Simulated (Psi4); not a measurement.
**CH3Br (bromomethane) at B3LYP/cc-pVTZ**

Aim: the vertical singlet–triplet gap of CH3Br (bromomethane) at B3LYP/cc-pVTZ, from 2 runs. 

The calculation is run with Psi4 1.11.

1 further run of the same task is left out (set aside as unsound or not needed).

**Experimental background.**

From NIST CCCBDB, for the gas: dipole moment 1.81 D.

How close the calculation comes is told below.

### Step 1. The structure to begin with

CH3Br has 5 atoms, charge 0, and is taken as a singlet. SMILES: `CBr`. The shape is that of a PBE0-D4/def2-TZVP optimisation.

Bond lengths: C1–Br2 1.933 Å, C1–H3 1.086 Å, C1–H4 1.086 Å, C1–H5 1.086 Å. Angles: Br2–C1–H3 108.0°, Br2–C1–H4 108.0°, Br2–C1–H5 108.0°, H3–C1–H4 110.9°, H3–C1–H5 110.9°, H4–C1–H5 110.9°.

### Step 2. A single-point energy at B3LYP/cc-pVTZ

run.py

```python
import psi4

psi4.set_memory('1600 MB')
psi4.set_num_threads(1)
psi4.core.set_output_file('ch3br.out', False)

geom = psi4.geometry("""
0 1
C     -0.106300     0.123600     0.088400
Br     1.001100    -1.164400    -0.833200
H      0.516500     0.973700     0.351300
H     -0.506300    -0.354100     0.978000
H     -0.905000     0.421200    -0.584500
symmetry c1
no_reorient
no_com
""")

psi4.set_options({
    'basis': 'cc-pVTZ',
    'puream': True,
    'e_convergence': 1e-09,
    'd_convergence': 1e-08,
    'scf_type': 'pk',
    'dft_radial_points': 99,
    'dft_spherical_points': 590,
})

e_tot, wfn = psi4.energy('b3lyp', molecule=geom, return_wfn=True)
print('E =', round(e_tot, 9))
```

Command:

```
$ python run.py
```

ch3br.out:

```text
[...]
  Running in c1 symmetry.
[...]
  Nuclear repulsion =   89.459743213779106
[...]
  Multiplicity = 1
[...]
  Nalpha       = 22
  Nbeta        = 22
[...]
    Number of basis functions: 115
[...]
   @RKS iter   1: -2613.79923054926576   -1.40045e+00   1.07274e-02 ADIIS/DIIS
[...]
   @RKS iter  10: -2614.16083934260769    4.54747e-13   4.24026e-09 DIIS
[...]
    Orbital Energies [Eh]
    ---------------------
    Doubly Occupied:
       1A   -482.854064     2A    -62.502371     3A    -56.318511
       4A    -56.314863     5A    -56.314863     6A    -10.228343
       7A     -8.691147     8A     -6.520186     9A     -6.508453
      10A     -6.508453    11A     -2.635436    12A     -2.632050
      13A     -2.632050    14A     -2.622664    15A     -2.622664
      16A     -0.812171    17A     -0.675271    18A     -0.450739
      19A     -0.450712    20A     -0.391669    21A     -0.282182
      22A     -0.282179
[...]
  @RKS Final Energy: -2614.16083934260769
   => Energetics <=
    Nuclear Repulsion Energy =             89.4597432137791060
    One-Electron Energy =               -3813.4284631086034096
    Two-Electron Energy =                1188.5334779686206730
    DFT Exchange-Correlation Energy =     -78.7255974164041135
    Empirical Dispersion Energy =           0.0000000000000000
    VV10 Nonlocal Energy =                  0.0000000000000000
    Total Energy =                      -2614.1608393426081420
[...]
 Multipole Moments:
 ------------------------------------------------------------------------------------
     Multipole            Electronic (a.u.)      Nuclear  (a.u.)        Total (a.u.)
 ------------------------------------------------------------------------------------
 L = 1.  Multiply by 2.5417464519 to convert [e a0] to [Debye]
 Dipole X            :        -63.7408416           63.3169746           -0.4238670
 Dipole Y            :         74.1386423          -73.6456507            0.4929916
 Dipole Z            :         53.0511728          -52.6984145            0.3527583
 Magnitude           :                                                    0.7396907
[...]
```

The script printed:

```text
E = -2614.160839343
```

Run time: 56 s. Hardware: 1 thread of Intel Xeon Platinum 8259CL at 2.50GHz (Skylake/Cascade Lake), shared host; peak memory 1.5 GiB.

### Step 3. The triplet, same level

ch3br.xyz

```xyz
5
CH3Br
C     -0.106300     0.123600     0.088400
Br     1.001100    -1.164400    -0.833200
H      0.516500     0.973700     0.351300
H     -0.506300    -0.354100     0.978000
H     -0.905000     0.421200    -0.584500
```

run_ase.py

```python
import numpy as np
from ase.calculators.psi4 import Psi4
from ase.io import read

atoms = read('ch3br.xyz')
calc = Psi4(atoms=atoms, method='b3lyp', basis='cc-pVTZ', memory='1600MB', num_threads=1, charge=0, multiplicity=3, label='calc', reference='uks')
calc.psi4.set_options({'puream': True, 'e_convergence': 1e-09, 'd_convergence': 1e-08, 'scf_type': 'pk', 'dft_radial_points': 99, 'dft_spherical_points': 590, 'maxiter': 200})
atoms.calc = calc

print(f'energy: {atoms.get_potential_energy():.6f} eV')
```

Command:

```
$ python run_ase.py
```

calc.dat:

```text
[...]
  Running in c1 symmetry.
[...]
  Nuclear repulsion =   89.459743213779106
[...]
  Multiplicity = 3
[...]
  Nalpha       = 23
  Nbeta        = 21
[...]
    Number of basis functions: 115
[...]
   @UKS iter   1: -2613.49338695785536   -1.09461e+00   1.12197e-02 DIIS/ADIIS
[...]
   @UKS iter  51: -2613.95045816981792   -1.02318e-10   4.42665e-09 DIIS
[...]
   @S^2 Observed:                2.003832125E+00
[...]
    Orbital Energies [Eh]
    ---------------------
    Alpha Occupied:
       1A   -482.915447     2A    -62.561497     3A    -56.379782
       4A    -56.375229     5A    -56.372804     6A    -10.164949
       7A     -8.752186     8A     -6.584475     9A     -6.571616
      10A     -6.564771    11A     -2.698715    12A     -2.696262
      13A     -2.691212    14A     -2.681767    15A     -2.681701
      16A     -0.856154    17A     -0.685173    18A     -0.451366
      19A     -0.435122    20A     -0.417905    21A     -0.360552
      22A     -0.323001    23A     -0.087210
    Alpha Virtual:
      24A      0.047034    25A      0.094456    26A      0.098944
[...]
  @UKS Final Energy: -2613.95045816981792
   => Energetics <=
    Nuclear Repulsion Energy =             89.4597432137791060
    One-Electron Energy =               -3811.5996330074094658
    Two-Electron Energy =                1186.9172634400256356
    DFT Exchange-Correlation Energy =     -78.7278318162129693
    Empirical Dispersion Energy =           0.0000000000000000
    VV10 Nonlocal Energy =                  0.0000000000000000
    Total Energy =                      -2613.9504581698179209
[...]
 Multipole Moments:
 ------------------------------------------------------------------------------------
     Multipole            Electronic (a.u.)      Nuclear  (a.u.)        Total (a.u.)
 ------------------------------------------------------------------------------------
 L = 1.  Multiply by 2.5417464519 to convert [e a0] to [Debye]
 Dipole X            :          4.6195294           -4.6833051           -0.0637757
 Dipole Y            :         -5.3612120            5.4472597            0.0860477
 Dipole Z            :         -3.8191259            3.8978624            0.0787365
 Magnitude           :                                                    0.1329323
[...]
```

The script printed:

```text
energy: -71129.214966 eV
```

It took 3.5 min on 1 thread of Intel Xeon Platinum 8259CL at 2.50GHz (Skylake/Cascade Lake), shared host; peak memory 1.5 GiB.

### Step 4. Summary of results

Level: B3LYP/cc-pVTZ.

```
                                        quantity           value
                           singlet: total energy  -2614.16084 Eh
                          singlet: dipole moment          1.88 D
                            singlet: HOMO energy        -7.68 eV
                            singlet: LUMO energy        -0.29 eV
                          singlet: HOMO–LUMO gap         7.39 eV
                           triplet: total energy  -2613.95046 Eh
                          triplet: dipole moment          0.34 D
     triplet: HOMO energy (highest over α and β)        -2.37 eV
                                   triplet: ⟨S²⟩           2.004
vertical energy of the triplet above the singlet        5.725 eV
```

**Reading.** At this shape the triplet lies 5.72 eV (132 kcal/mol) above the singlet. At B3LYP/cc-pVTZ: Experiment gives 1.81 D for the dipole moment (NIST CCCBDB), so the computed value is 0.07 D (4 %) too high.
